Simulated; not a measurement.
# ZrC: energies, forces and stress near the listed structure

How do energy, forces, pressure and gap of ZrC change under moves of single atoms, distortions that keep the symmetry? Each case is one self-consistent run.

Method: DFT PBE, scalar-relativistic, plane waves, PAW.

2 further runs of the same task are left out: 1 that didn't finish, 1 set aside as unsound or not needed.

## (1) The starting structure

It takes space group Fm-3m (No. 225, cubic). Conventional cell: a = 4.700 Å, b = 4.700 Å, c = 4.700 Å, α = 90.00°, β = 90.00°, γ = 90.00°. Zr (site symmetry m-3m) is surrounded by 6 C at 2.35 Å. C (site symmetry m-3m) has 6 Zr at 2.35 Å as nearest neighbours.

Coordinates:

```
CELL_PARAMETERS angstrom
0.00000 2.35021 2.35021
2.35021 0.00000 2.35021
2.35021 2.35021 0.00000
ATOMIC_POSITIONS crystal
Zr 0.50000 0.50000 0.50000
C 0.00000 0.00000 0.00000
```

The structure comes from the Crystallography Open Database.

## (2) One atom moved

The change: atom 1 (Zr) moved by 0.23 Å.

Contents of input.yaml:

```yaml
crystal:
  lattice:
    - [0.0, 2.35021, 2.35021]
    - [2.35021, 0.0, 2.35021]
    - [2.35021, 2.35021, 0.0]
  atoms:
    - { symbol: Zr, position: [0.5478680629, 0.4521319371, 0.5478680629] }
    - { symbol: C, position: [0.0, 0.0, 0.0] }
basis:
  ecutwfc: 420
kpoints:
  mp_grid: { grid: [14, 14, 14] }
hamiltonian:
  xc: pbe
scf:
  occupations: { method: gaussian, width: 0.1 }
output:
  forces: true
  stress: true
  eigenvalues: true
```

Command:

```console
$ dft run input.yaml --threads 1 --pin off --max-ram 1331MiB --backend cpu --events-out ev --progress --plain --runs-dir out
```

Output:

```text
Warning: RAYON_NUM_THREADS=1 ignored (pool sized by the plan → 1); use --threads N
Engine: dft, aarch64-unknown-linux-gnu
Pseudopotentials: kind: paw
Pseudopotential: Zr, paw, valence charge 12, recommended cutoff 420 eV (normal), Zr.paw
Pseudopotential: C, paw, valence charge 4, recommended cutoff 420 eV (normal), C.paw
Functional definition: PBE
  parameter kappa = 0.804
  parameter beta = 0.06672455060314922
  exchange = pbe_x(kappa = kappa, mu = beta*pi^2/3)
  correlation = pbe_c(beta = beta)
Crystal: 2 atoms, lattice volume = 25.963 Å³
Basis set: ecut = 420 eV, 531 PW (Γ), exchange–correlation on 48×48×48 points (8 copies of the dense FFT grid, shifted against one another)
Bands: 12, of which v1, the nominal top of the filled ones, is band 8 counted from 1 (7 counted from 0)
Symmetry: 8 space group operations
Space group: I4mm (ITA 107), of the structure as read, at distance tolerance 3.0e-5 Å
k-points: 244 of 2744 (time reversal used)
Non-local potential: Zr, projectors of the file, l = 0: 3, l = 1: 2, l = 2: 2, l = 3: 2
Non-local potential: C, projectors of the file, l = 0: 2, l = 1: 2, l = 2: 1
PAW form: soft (Blöchl's): semilocal exchange-correlation on the pseudo side does not see the compensation charge
PAW one-centre angular grid: Zr, 590 points (default); XC on 64 Gauss nodes
PAW one-centre angular grid: C, 110 points (default); XC on 64 Gauss nodes
Initial density: superposition of atomic densities (neutral atoms: chi_scale 0, normalization atom), corrected by the library's trained network
Initial wavefunctions: pseudopotential atomic-orbital guess
Functional: x = pbe(κ = 0.804, μ = 0.2195149727645171), c = pbe(β = 0.06672455060314922)
SCF iter   1: F=—  HF=-4436.311486 eV  |F-HF|=—  |Δ(HF+E_count)|=         —  Δρ=2.61e-3  dr2=1.55e-3  ethr=1.77e-3  ⟨swp⟩=5.0  Hψ=14734  notcnv=0
preconditioner: auto → none  [metal: Δε(μ)=0.032 eV  Ē_g=18.031 eV  σ=0.100 eV  W_gap=0.17  n_scr=8 (ndim 8)  ℏωp=27.3 eV  f_vac=0.000  D(μ)=0.21/eV (n_scr^D=0)  sad-step TF]
SCF iter   2: F=—  HF=-4436.311019 eV  |F-HF|=—  |Δ(HF+E_count)|=   4.67e-4  Δρ=1.57e-3  dr2=6.18e-4  ethr=9.70e-6  ⟨swp⟩=2.3  Hψ=5954  notcnv=0
SCF iter   3: F=—  HF=-4436.310936 eV  |F-HF|=—  |Δ(HF+E_count)|=   8.24e-5  Δρ=3.94e-4  dr2=4.11e-5  ethr=3.87e-6  ⟨swp⟩=2.0  Hψ=3759  notcnv=0
SCF iter   4: F=—  HF=-4436.310921 eV  |F-HF|=—  |Δ(HF+E_count)|=   1.58e-5  Δρ=1.35e-4  dr2=3.75e-6  ethr=2.57e-7  ⟨swp⟩=2.7  Hψ=4728  notcnv=0
SCF iter   5: F=—  HF=-4436.310920 eV  |F-HF|=—  |Δ(HF+E_count)|=   6.99e-7  Δρ=3.34e-5  dr2=2.09e-7  ethr=2.34e-8  ⟨swp⟩=2.0  Hψ=4876  notcnv=0
SCF iter   6: F=-4436.310920 eV  HF=-4436.310920 eV  |F-HF|=2.52e-8  |Δ(HF+E_count)|=   4.44e-8  Δρ=1.33e-5  dr2=3.52e-8  ethr=6.25e-10  ⟨swp⟩=4.2  Hψ=9193  notcnv=0
SCF 1 converged in 6 iterations: F = -4436.310920 eV  dr2 = 3.52e-8
SCF converged after 6 iterations
Free energy (F): -4436.310920 eV
Harris-Foulkes:  -4436.310920 eV  (|F-HF|=2.52e-8)
Internal energy: -4436.309840 eV  (E = F + TS)
E sigma→0 (E₀):  -4436.310380 eV
Entropy (-TS):   -0.001080 eV (-0.540 meV/atom)
Fermi energy:    14.901179 eV
--- Per-component energies (eV) ---
  E_band       = -48.795645
  E_kinetic    = 423.723398
  E_local      = -601.283636  (includes V_loc(G=0)·N_el)
  E_nonlocal   = 104.679432
  E_hartree    = 181.397863
  E_xc         = -211.709757
  E_vxc        = -253.137583  (∫ρ·V_xc dr)
  E_paw        = -3052.129760  (= ΣΔE_a)
  E_vpaw       = -85.569812  (= ΣTr[D̂ρ^β])
  E_aug_tail   = 0.000031  (compensation charges beyond the density's cutoff)
  E_ewald      = -1280.987412
  E_smearing   = -0.001080  (= −TS)
  E_closure    = -0.000000  (closes the sum)
  Σ components = -4436.310920   (vs F -4436.310920, Δ=0.00e0)
--- Forces (eV/Å), atoms counted from 1 ---
  atom   1  Zr     0.00000000    -1.84074451     0.00000000
  atom   2  C      0.00000000     1.84063327     0.00000000
  max |Σ_I F_I| component: 1.11e-4 eV/Å
--- Stress (GPa, compression-positive) ---
        0.624577       0.000000       0.000000
        0.000000      14.761314       0.000000
        0.000000       0.000000       0.624577
  P = ⅓ Tr σ = 5.3368 GPa (53.368 kbar)
--- Band table (eV; the first three rows and the last of 244) ---
  k-point 0: bands = ["-33.2222", "-10.9640", "-10.9421", "-10.9421", "3.6108", "14.6258", "14.6258", "14.8816", "15.9656", "17.2786", "17.2786", "17.6910"]
  k-point 1: bands = ["-33.2172", "-10.9997", "-10.9566", "-10.9463", "3.7266", "14.0702", "14.4532", "14.9658", "16.0081", "16.8159", "17.1786", "18.5625"]
  k-point 2: bands = ["-33.2031", "-11.1244", "-10.9702", "-10.9580", "4.0583", "13.2262", "13.9573", "14.4453", "16.2939", "16.7553", "17.2552", "19.8087"]
  k-point 243: bands = ["-33.0852", "-11.7185", "-11.2307", "-11.2307", "4.8055", "12.9918", "13.0912", "14.9329", "14.9329", "19.3507", "20.5016", "20.5016"]
```

Wall time 7.2 s (1 thread of an Arm CPU, shared host); peak memory 0.37 GiB.

## (3) Variant: symmetry.detect false

input.yaml: that of step 2 with these lines changed.

```diff
@@ -8,2 +8,3 @@
     - { symbol: C, position: [0.0, 0.0, 0.0] }
+  symmetry: { detect: false }
 basis:
@@ -18,3 +19,3 @@
   forces: true
+  eigenvalues: true
   stress: true
-  eigenvalues: true
```

Command:

```console
$ dft run input.yaml --threads 1 --pin off --max-ram 1331MiB --backend cpu --events-out ev --progress --plain --runs-dir out
```

Output:

```text
Warning: RAYON_NUM_THREADS=1 ignored (pool sized by the plan → 1); use --threads N
Engine: dft, aarch64-unknown-linux-gnu
Pseudopotentials: kind: paw
Pseudopotential: Zr, paw, valence charge 12, recommended cutoff 420 eV (normal), Zr.paw
Pseudopotential: C, paw, valence charge 4, recommended cutoff 420 eV (normal), C.paw
Functional definition: PBE
  parameter kappa = 0.804
  parameter beta = 0.06672455060314922
  exchange = pbe_x(kappa = kappa, mu = beta*pi^2/3)
  correlation = pbe_c(beta = beta)
Crystal: 2 atoms, lattice volume = 25.963 Å³
Basis set: ecut = 420 eV, 531 PW (Γ), exchange–correlation on 48×48×48 points (8 copies of the dense FFT grid, shifted against one another)
Bands: 12, of which v1, the nominal top of the filled ones, is band 8 counted from 1 (7 counted from 0)
Symmetry: 1 space group operations
k-points: 1376 of 2744 (time reversal used)
Non-local potential: Zr, projectors of the file, l = 0: 3, l = 1: 2, l = 2: 2, l = 3: 2
Non-local potential: C, projectors of the file, l = 0: 2, l = 1: 2, l = 2: 1
PAW form: soft (Blöchl's): semilocal exchange-correlation on the pseudo side does not see the compensation charge
PAW one-centre angular grid: Zr, 590 points (default); XC on 64 Gauss nodes
PAW one-centre angular grid: C, 110 points (default); XC on 64 Gauss nodes
Initial density: superposition of atomic densities (neutral atoms: chi_scale 0, normalization atom), corrected by the library's trained network
Initial wavefunctions: pseudopotential atomic-orbital guess
Functional: x = pbe(κ = 0.804, μ = 0.2195149727645171), c = pbe(β = 0.06672455060314922)
SCF iter   1: F=—  HF=-4436.311477 eV  |F-HF|=—  |Δ(HF+E_count)|=         —  Δρ=2.61e-3  dr2=1.55e-3  ethr=1.77e-3  ⟨swp⟩=5.0  Hψ=83065  notcnv=0
preconditioner: auto → none  [metal: Δε(μ)=0.032 eV  Ē_g=18.031 eV  σ=0.100 eV  W_gap=0.17  n_scr=8 (ndim 8)  ℏωp=27.3 eV  f_vac=0.000  D(μ)=0.21/eV (n_scr^D=0)  sad-step TF]
SCF iter   2: F=—  HF=-4436.311019 eV  |F-HF|=—  |Δ(HF+E_count)|=   4.58e-4  Δρ=1.57e-3  dr2=6.19e-4  ethr=9.68e-6  ⟨swp⟩=2.3  Hψ=33728  notcnv=0
SCF iter   3: F=—  HF=-4436.310936 eV  |F-HF|=—  |Δ(HF+E_count)|=   8.29e-5  Δρ=3.93e-4  dr2=4.05e-5  ethr=3.87e-6  ⟨swp⟩=2.1  Hψ=21373  notcnv=0
SCF iter   4: F=—  HF=-4436.310921 eV  |F-HF|=—  |Δ(HF+E_count)|=   1.51e-5  Δρ=1.34e-4  dr2=3.64e-6  ethr=2.53e-7  ⟨swp⟩=2.8  Hψ=26765  notcnv=0
SCF iter   5: F=—  HF=-4436.310920 eV  |F-HF|=—  |Δ(HF+E_count)|=   6.65e-7  Δρ=3.28e-5  dr2=2.02e-7  ethr=2.27e-8  ⟨swp⟩=2.0  Hψ=27519  notcnv=0
SCF iter   6: F=-4436.310920 eV  HF=-4436.310920 eV  |F-HF|=2.40e-8  |Δ(HF+E_count)|=   4.31e-8  Δρ=1.31e-5  dr2=3.37e-8  ethr=6.25e-10  ⟨swp⟩=4.2  Hψ=51776  notcnv=0
SCF 1 converged in 6 iterations: F = -4436.310920 eV  dr2 = 3.37e-8
SCF converged after 6 iterations
Free energy (F): -4436.310920 eV
Harris-Foulkes:  -4436.310920 eV  (|F-HF|=2.40e-8)
Internal energy: -4436.309840 eV  (E = F + TS)
E sigma→0 (E₀):  -4436.310380 eV
Entropy (-TS):   -0.001080 eV (-0.540 meV/atom)
Fermi energy:    14.901179 eV
--- Per-component energies (eV) ---
  E_band       = -48.795602
  E_kinetic    = 423.723374
  E_local      = -601.283572  (includes V_loc(G=0)·N_el)
  E_nonlocal   = 104.679420
  E_hartree    = 181.397822
  E_xc         = -211.709753
  E_vxc        = -253.137579  (∫ρ·V_xc dr)
  E_paw        = -3052.129750  (= ΣΔE_a)
  E_vpaw       = -85.569804  (= ΣTr[D̂ρ^β])
  E_aug_tail   = 0.000031  (compensation charges beyond the density's cutoff)
  E_ewald      = -1280.987412
  E_smearing   = -0.001080  (= −TS)
  E_closure    = 0.000000  (closes the sum)
  Σ components = -4436.310920   (vs F -4436.310920, Δ=0.00e0)
--- Forces (eV/Å), atoms counted from 1 ---
  atom   1  Zr     0.00000015    -1.84074479     0.00000033
  atom   2  C     -0.00000025     1.84063505    -0.00000009
  max |Σ_I F_I| component: 1.10e-4 eV/Å
--- Stress (GPa, compression-positive) ---
        0.624569      -0.000001       0.000000
       -0.000001      14.761298      -0.000002
        0.000000      -0.000002       0.624595
  P = ⅓ Tr σ = 5.3368 GPa (53.368 kbar)
--- Band table (eV; the first three rows and the last of 1376) ---
  k-point 0: bands = ["-33.2222", "-10.9640", "-10.9421", "-10.9421", "3.6108", "14.6258", "14.6258", "14.8816", "15.9656", "17.2786", "17.2786", "17.6910"]
  k-point 1: bands = ["-33.2172", "-10.9997", "-10.9566", "-10.9463", "3.7266", "14.0702", "14.4532", "14.9658", "16.0081", "16.8159", "17.1786", "18.5625"]
  k-point 2: bands = ["-33.2031", "-11.1244", "-10.9702", "-10.9580", "4.0583", "13.2262", "13.9573", "14.4453", "16.2939", "16.7553", "17.2552", "19.8087"]
  k-point 1375: bands = ["-33.1196", "-11.8114", "-11.0369", "-11.0253", "6.5966", "9.6337", "11.9641", "12.0447", "19.1867", "19.4150", "20.0923", "21.2580"]
```

It took 40 s on 1 thread of an Arm CPU, shared host; peak memory 0.78 GiB.

| run | ending | energy change | pressure (GPa) | gap (eV) | force (eV/Å) | cycles | time |
| --- | --- | --- | --- | --- | --- | --- | --- |
| step 2 | converged | 0 | 5.3 | 0.00 | 1.84 | 6 | 7.2 s |
| variant | converged | 0.0 meV/atom | 5.3 | 0.00 | 1.84 | 6 | 40 s |

Energy and cycle count are those of the reference, so the change (use of symmetry) left the result and the number of cycles as they were. Cost: 40 s against 7.2 s.

## (4) A change within the space group

The change: strain xx, yy, zz, yz, xz, xy = +0.5, +0.5, +0.5, +0.0, +0.0, +0.0 %.

Contents of input.yaml:

```yaml
crystal:
  lattice:
    - [0.0, 2.3611854807, 2.3611854807]
    - [2.3611854807, 0.0, 2.3611854807]
    - [2.3611854807, 2.3611854807, 0.0]
  atoms:
    - { symbol: Zr, position: [0.5, 0.5, 0.5] }
    - { symbol: C, position: [0.0, 0.0, 0.0] }
basis:
  ecutwfc: 420
kpoints:
  mp_grid: { grid: [16, 16, 16] }
hamiltonian:
  xc: pbe
scf:
  occupations: { method: gaussian, width: 0.1 }
output:
  forces: true
  stress: true
  eigenvalues: true
  populations: true
```

Command:

```console
$ dft run input.yaml --threads 1 --pin off --max-ram 1331MiB --backend cpu --events-out ev --progress --plain --runs-dir out
```

Output:

```text
Warning: RAYON_NUM_THREADS=1 ignored (pool sized by the plan → 1); use --threads N
Engine: dft, aarch64-unknown-linux-gnu
Pseudopotentials: kind: paw
Pseudopotential: Zr, paw, valence charge 12, recommended cutoff 420 eV (normal), Zr.paw
Pseudopotential: C, paw, valence charge 4, recommended cutoff 420 eV (normal), C.paw
Functional definition: PBE
  parameter kappa = 0.804
  parameter beta = 0.06672455060314922
  exchange = pbe_x(kappa = kappa, mu = beta*pi^2/3)
  correlation = pbe_c(beta = beta)
Crystal: 2 atoms, lattice volume = 26.328 Å³
Basis set: ecut = 420 eV, 531 PW (Γ), exchange–correlation on 48×48×48 points (8 copies of the dense FFT grid, shifted against one another)
Bands: 12, of which v1, the nominal top of the filled ones, is band 8 counted from 1 (7 counted from 0)
Symmetry: 48 space group operations
Space group: Fm-3m (ITA 225), of the structure as read, at distance tolerance 3.0e-5 Å
k-points: 145 of 4096
Non-local potential: Zr, projectors of the file, l = 0: 3, l = 1: 2, l = 2: 2, l = 3: 2
Non-local potential: C, projectors of the file, l = 0: 2, l = 1: 2, l = 2: 1
PAW form: soft (Blöchl's): semilocal exchange-correlation on the pseudo side does not see the compensation charge
PAW one-centre angular grid: Zr, 590 points (default); XC on 64 Gauss nodes
PAW one-centre angular grid: C, 110 points (default); XC on 64 Gauss nodes
Initial density: superposition of atomic densities (neutral atoms: chi_scale 0, normalization atom), corrected by the library's trained network
Initial wavefunctions: pseudopotential atomic-orbital guess
Functional: x = pbe(κ = 0.804, μ = 0.2195149727645171), c = pbe(β = 0.06672455060314922)
SCF iter   1: F=—  HF=-4436.495202 eV  |F-HF|=—  |Δ(HF+E_count)|=         —  Δρ=1.57e-3  dr2=6.71e-4  ethr=1.77e-3  ⟨swp⟩=5.0  Hψ=8714  notcnv=0
preconditioner: auto → none  [metal: Δε(μ)=0.052 eV  Ē_g=17.932 eV  σ=0.100 eV  W_gap=0.27  n_scr=8 (ndim 8)  ℏωp=27.1 eV  f_vac=0.000  D(μ)=0.40/eV (n_scr^D=0)  sad-step TF]
SCF iter   2: F=—  HF=-4436.494773 eV  |F-HF|=—  |Δ(HF+E_count)|=   4.29e-4  Δρ=9.16e-4  dr2=2.54e-4  ethr=4.19e-6  ⟨swp⟩=2.6  Hψ=3817  notcnv=0
SCF iter   3: F=—  HF=-4436.494751 eV  |F-HF|=—  |Δ(HF+E_count)|=   2.22e-5  Δρ=2.65e-4  dr2=1.58e-5  ethr=1.59e-6  ⟨swp⟩=2.0  Hψ=2215  notcnv=0
SCF iter   4: F=—  HF=-4436.494745 eV  |F-HF|=—  |Δ(HF+E_count)|=   5.52e-6  Δρ=8.59e-5  dr2=1.60e-6  ethr=9.89e-8  ⟨swp⟩=2.3  Hψ=2895  notcnv=0
iter 5 did not close the SCF: its close was put off for the readings that it lacked (scf_convergence_deferred on its scf_iter line)
SCF iter   5: F=-4436.494745 eV  HF=-4436.494745 eV  |F-HF|=5.33e-10  |Δ(HF+E_count)|=   5.08e-7  Δρ=1.04e-5  dr2=1.47e-8  ethr=9.99e-9  ⟨swp⟩=2.0  Hψ=2880  notcnv=0
SCF iter   6: F=-4436.494745 eV  HF=-4436.494745 eV  |F-HF|=2.21e-9  |Δ(HF+E_count)|=   6.96e-9  Δρ=4.53e-6  dr2=3.14e-9  ethr=9.19e-11  ⟨swp⟩=2.0  Hψ=5479  notcnv=0
SCF 1 converged in 6 iterations: F = -4436.494745 eV  dr2 = 3.14e-9
SCF converged after 6 iterations
Free energy (F): -4436.494745 eV
Harris-Foulkes:  -4436.494745 eV  (|F-HF|=2.21e-9)
Internal energy: -4436.492766 eV  (E = F + TS)
E sigma→0 (E₀):  -4436.493755 eV
Entropy (-TS):   -0.001979 eV (-0.989 meV/atom)
Fermi energy:    14.620996 eV
--- Per-component energies (eV) ---
  E_band       = -52.691884
  E_kinetic    = 421.605625
  E_local      = -601.947311  (includes V_loc(G=0)·N_el)
  E_nonlocal   = 104.339038
  E_hartree    = 180.530108
  E_xc         = -211.145732
  E_vxc        = -252.392027  (∫ρ·V_xc dr)
  E_paw        = -3051.949533  (= ΣΔE_a)
  E_vpaw       = -85.356264  (= ΣTr[D̂ρ^β])
  E_aug_tail   = 0.000038  (compensation charges beyond the density's cutoff)
  E_ewald      = -1277.924998
  E_smearing   = -0.001979  (= −TS)
  E_closure    = -0.000000  (closes the sum)
  Σ components = -4436.494745   (vs F -4436.494745, Δ=0.00e0)
--- Forces (eV/Å), atoms counted from 1 ---
  atom   1  Zr     0.00000000    -0.00000000    -0.00000000
  atom   2  C     -0.00000000    -0.00000000    -0.00000000
  max |Σ_I F_I| component: 3.07e-29 eV/Å
--- Stress (GPa, compression-positive) ---
       -1.908751      -0.000000      -0.000000
       -0.000000      -1.908751       0.000000
       -0.000000      -0.000000      -1.908751
  P = ⅓ Tr σ = -1.9088 GPa (-19.088 kbar)
--- Band table (eV; the first three rows and the last of 145) ---
  k-point 0: bands = ["-33.5218", "-11.2431", "-11.2431", "-11.2431", "3.3724", "15.5623", "15.5623", "15.5623", "15.7207", "15.7207", "15.7207", "17.4029"]
  k-point 1: bands = ["-33.5182", "-11.2763", "-11.2460", "-11.2460", "3.4596", "14.8280", "15.0257", "15.0257", "15.9309", "15.9309", "16.2502", "17.9100"]
  k-point 2: bands = ["-33.5080", "-11.3698", "-11.2543", "-11.2543", "3.7125", "13.8846", "14.2556", "14.2556", "16.2137", "16.2137", "16.6683", "18.9298"]
  k-point 144: bands = ["-33.3949", "-11.7295", "-11.7295", "-11.5343", "5.2139", "12.0250", "12.2966", "12.2966", "17.8765", "17.8765", "20.2021", "21.5503"]
--- Löwdin populations: 2 sites ---
  site symbol       q [e]
     0     Zr     11.2189
     1      C      4.7374
  spilling = 0.002733 (of n_electrons = 16.000000)
```

Wall time 3.6 s (1 thread of an Arm CPU, shared host); peak memory 0.32 GiB.

Site by site:

| atom | Löwdin electrons |
| --- | --- |
| Zr1 | 11.22 |
| C2 | 4.74 |

(Continued in part 2 of 2.)
